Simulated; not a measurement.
# Ionising iridium step by step, Ir to Ir¹⁹⁺

How much does each further electron of iridium cost? Each ion is computed in its NIST ground configuration. Each value is a difference of total energies (Δ-SCF).

The numbers are computed with a radial shooting solver on a logarithmic mesh, Libxc functionals (Dirac Kohn-Sham, PBE, spin-unpolarised, spherical densities, point nucleus; open shells are shared between the two j in proportion to 2j + 1), except any that are marked as measured or tabulated.

**1. What is computed**

| Quantity | Value |
| --- | --- |
| element | iridium (Z = 77) |
| charges | 0 to 19 |
| first configuration | [Xe] 4f14 5d7 6s2 |
| last configuration | [Kr] 4d10 4f12 |

The outer shells:

Ir
```
[Xe] core
4f [↑↓][↑↓][↑↓][↑↓][↑↓][↑↓][↑↓]
5d [↑↓][↑↓][↑ ][↑ ][↑ ]
6s [↑↓]
```

Ir¹⁹⁺
```
[Kr] core
4d [↑↓][↑↓][↑↓][↑↓][↑↓]
4f [↑↓][↑↓][↑↓][↑↓][↑↓][↑ ][↑ ]
```

**2. Ir, [Xe] 4f14 5d7 6s2**

Input:

```text
Z 77
configuration [Xe] 4f14 5d7 6s2
relativity Dirac
functional pbe,pbe
spin unpolarised
j_filling average
nucleus point
c 137.035999084
```

**3. Ir⁺, [Xe] 4f14 5d7 6s1**

Changes since step 2:

```diff
@@ -1,3 +1,3 @@
 Z 77
-configuration [Xe] 4f14 5d7 6s2
+configuration [Xe] 4f14 5d7 6s1
 relativity Dirac
```

**4. Ir²⁺, [Xe] 4f14 5d7**

Changes since step 3:

```diff
@@ -1,3 +1,3 @@
 Z 77
-configuration [Xe] 4f14 5d7 6s1
+configuration [Xe] 4f14 5d7 6s0 6p0
 relativity Dirac
```

**5. Ir³⁺, [Xe] 4f14 5d6**

Changes since step 4:

```diff
@@ -1,3 +1,3 @@
 Z 77
-configuration [Xe] 4f14 5d7 6s0 6p0
+configuration [Xe] 4f14 5d6
 relativity Dirac
```

**6. Ir⁴⁺, [Xe] 4f14 5d5**

Changes since step 5:

```diff
@@ -1,3 +1,3 @@
 Z 77
-configuration [Xe] 4f14 5d6
+configuration [Xe] 4f14 5d5
 relativity Dirac
```

**7. Ir⁵⁺, [Xe] 4f14 5d4**

Changes since step 6:

```diff
@@ -1,3 +1,3 @@
 Z 77
-configuration [Xe] 4f14 5d5
+configuration [Xe] 4f14 5d4
 relativity Dirac
```

**8. Ir⁶⁺, [Xe] 4f14 5d3**

Changes since step 7:

```diff
@@ -1,3 +1,3 @@
 Z 77
-configuration [Xe] 4f14 5d4
+configuration [Xe] 4f14 5d3
 relativity Dirac
```

**9. Ir⁷⁺, [Xe] 4f14 5d2**

Changes since step 8:

```diff
@@ -1,3 +1,3 @@
 Z 77
-configuration [Xe] 4f14 5d3
+configuration [Xe] 4f14 5d2 6s0 6p0
 relativity Dirac
```

**10. Ir⁸⁺, [Xe] 4f14 5d1**

Changes since step 9:

```diff
@@ -1,3 +1,3 @@
 Z 77
-configuration [Xe] 4f14 5d2 6s0 6p0
+configuration [Xe] 4f14 5d1
 relativity Dirac
```

**11. Ir⁹⁺, [Xe] 4f14**

Changes since step 10:

```diff
@@ -1,3 +1,3 @@
 Z 77
-configuration [Xe] 4f14 5d1
+configuration [Xe] 4f14
 relativity Dirac
```

**12. Ir¹⁰⁺, [Kr] 4d10 4f14 5s2 5p5**

Changes since step 11:

```diff
@@ -1,3 +1,3 @@
 Z 77
-configuration [Xe] 4f14
+configuration [Kr] 4d10 4f14 5s2 5p5 6s0 5d0
 relativity Dirac
```

**13. Ir¹¹⁺, [Kr] 4d10 4f14 5s2 5p4**

Input:

```text
Z 77
configuration [Kr] 4d10 4f14 5s2 5p4
relativity Dirac
functional pbe,pbe
spin unpolarised
j_filling average
nucleus point
c 137.035999084
```

**14. Ir¹²⁺, [Kr] 4d10 4f14 5s2 5p3**

Input:

```text
Z 77
configuration [Kr] 4d10 4f14 5s2 5p3 6s0 5d0
relativity Dirac
functional pbe,pbe
spin unpolarised
j_filling average
nucleus point
c 137.035999084
```

**15. Ir¹³⁺, [Kr] 4d10 4f14 5s2 5p2**

Input:

```text
Z 77
configuration [Kr] 4d10 4f14 5s2 5p2
relativity Dirac
functional pbe,pbe
spin unpolarised
j_filling average
nucleus point
c 137.035999084
```

**16. Ir¹⁴⁺, [Kr] 4d10 4f14 5s2 5p1**

Input:

```text
Z 77
configuration [Kr] 4d10 4f14 5s2 5p1
relativity Dirac
functional pbe,pbe
spin unpolarised
j_filling average
nucleus point
c 137.035999084
```

**17. Ir¹⁵⁺, [Kr] 4d10 4f14 5s2**

Input:

```text
Z 77
configuration [Kr] 4d10 4f14 5s2
relativity Dirac
functional pbe,pbe
spin unpolarised
j_filling average
nucleus point
c 137.035999084
```

**18. Ir¹⁶⁺, [Kr] 4d10 4f13 5s2**

Changes since step 17:

```diff
@@ -1,3 +1,3 @@
 Z 77
-configuration [Kr] 4d10 4f14 5s2
+configuration [Kr] 4d10 4f13 5s2
 relativity Dirac
```

**19. Ir¹⁷⁺, [Kr] 4d10 4f12 5s2**

Changes since step 18:

```diff
@@ -1,3 +1,3 @@
 Z 77
-configuration [Kr] 4d10 4f13 5s2
+configuration [Kr] 4d10 4f12 5s2
 relativity Dirac
```

**20. Ir¹⁸⁺, [Kr] 4d10 4f12 5s1**

Changes since step 19:

```diff
@@ -1,3 +1,3 @@
 Z 77
-configuration [Kr] 4d10 4f12 5s2
+configuration [Kr] 4d10 4f12 5s1
 relativity Dirac
```

**21. Ir¹⁹⁺, [Kr] 4d10 4f12**

Changes since step 20:

```diff
@@ -1,3 +1,3 @@
 Z 77
-configuration [Kr] 4d10 4f12 5s1
+configuration [Kr] 4d10 4f12
 relativity Dirac
```

**Question.** What will these runs give? Wanted: for each run, species; configuration; Δ-SCF; −ε(HOMO); NIST; error.

As calculated:

```
species           configuration  Δ-SCF (eV)  −ε(HOMO) (eV)         NIST (eV)  error (%)
     Ir       [Xe] 4f14 5d7 6s2       9.889          6.340      8.967 (exp.)      +10.3
    Ir⁺       [Xe] 4f14 5d7 6s1      17.474         13.569  17.0 (semi-emp.)       +2.8
   Ir²⁺           [Xe] 4f14 5d7      30.536         23.881       28 (theory)       +9.1
   Ir³⁺           [Xe] 4f14 5d6      43.554         36.282       40 (theory)       +8.9
   Ir⁴⁺           [Xe] 4f14 5d5      57.578         49.775       57 (theory)       +1.0
   Ir⁵⁺           [Xe] 4f14 5d4      72.467         64.195       72 (theory)       +0.6
   Ir⁶⁺           [Xe] 4f14 5d3      88.118         79.422       89 (theory)       -1.0
   Ir⁷⁺           [Xe] 4f14 5d2      104.45         95.367      105 (theory)       -0.5
   Ir⁸⁺           [Xe] 4f14 5d1      121.40         111.96   123 (semi-emp.)       -1.1
   Ir⁹⁺               [Xe] 4f14      198.62         182.90   195 (semi-emp.)       +2.0
  Ir¹⁰⁺  [Kr] 4d10 4f14 5s2 5p5      219.81         203.67      217 (theory)       +1.3
  Ir¹¹⁺  [Kr] 4d10 4f14 5s2 5p4      241.38         224.84      240 (theory)       +0.6
  Ir¹²⁺  [Kr] 4d10 4f14 5s2 5p3      263.33         246.40      264 (theory)       -0.3
  Ir¹³⁺  [Kr] 4d10 4f14 5s2 5p2      285.62         268.30      303 (theory)       -5.7
  Ir¹⁴⁺  [Kr] 4d10 4f14 5s2 5p1      308.24         290.54      329 (theory)       -6.3
  Ir¹⁵⁺      [Kr] 4d10 4f14 5s2      375.22         354.48      356 (theory)       +5.4
  Ir¹⁶⁺      [Kr] 4d10 4f13 5s2      414.76         393.27      407 (theory)       +1.9
  Ir¹⁷⁺      [Kr] 4d10 4f12 5s2      442.73         429.75      445 (theory)       -0.5
  Ir¹⁸⁺      [Kr] 4d10 4f12 5s1      468.91         455.77      472 (theory)       -0.7
```

Reference values: NIST Atomic Spectra Database (exp. measured, semi-emp. semi-empirical, theory a theoretical value adopted there). The steepest step, after dividing by the final charge, comes at Ir⁹⁺ in [Xe] 4f14, where the value goes from 121.40 to 198.62 eV. There the highest level belongs to another shell. The Δ-SCF values miss the measured or semi-empirical entries by +3.5 % in the signed mean; the largest miss is +10.3 % (Ir). Minus the highest eigenvalue gives 64 to 97 % of the Δ-SCF value along the ladder. Spin polarisation and multiplet splitting are left out, so open shells lie too high by an amount that depends on their filling. Sharing an open shell by 2j + 1 raises it above the true ground level by a part of the spin-orbit splitting, which enters the differences from NIST.

**Sources of the measured values.**

From NIST Atomic Spectra Database: ionisation energy of Ir 8.96702 eV.

Time and hardware: 20 timed runs behind this took 0.12 to 0.18 s of wall time each (median 0.16 s), on one thread (processor not recorded).
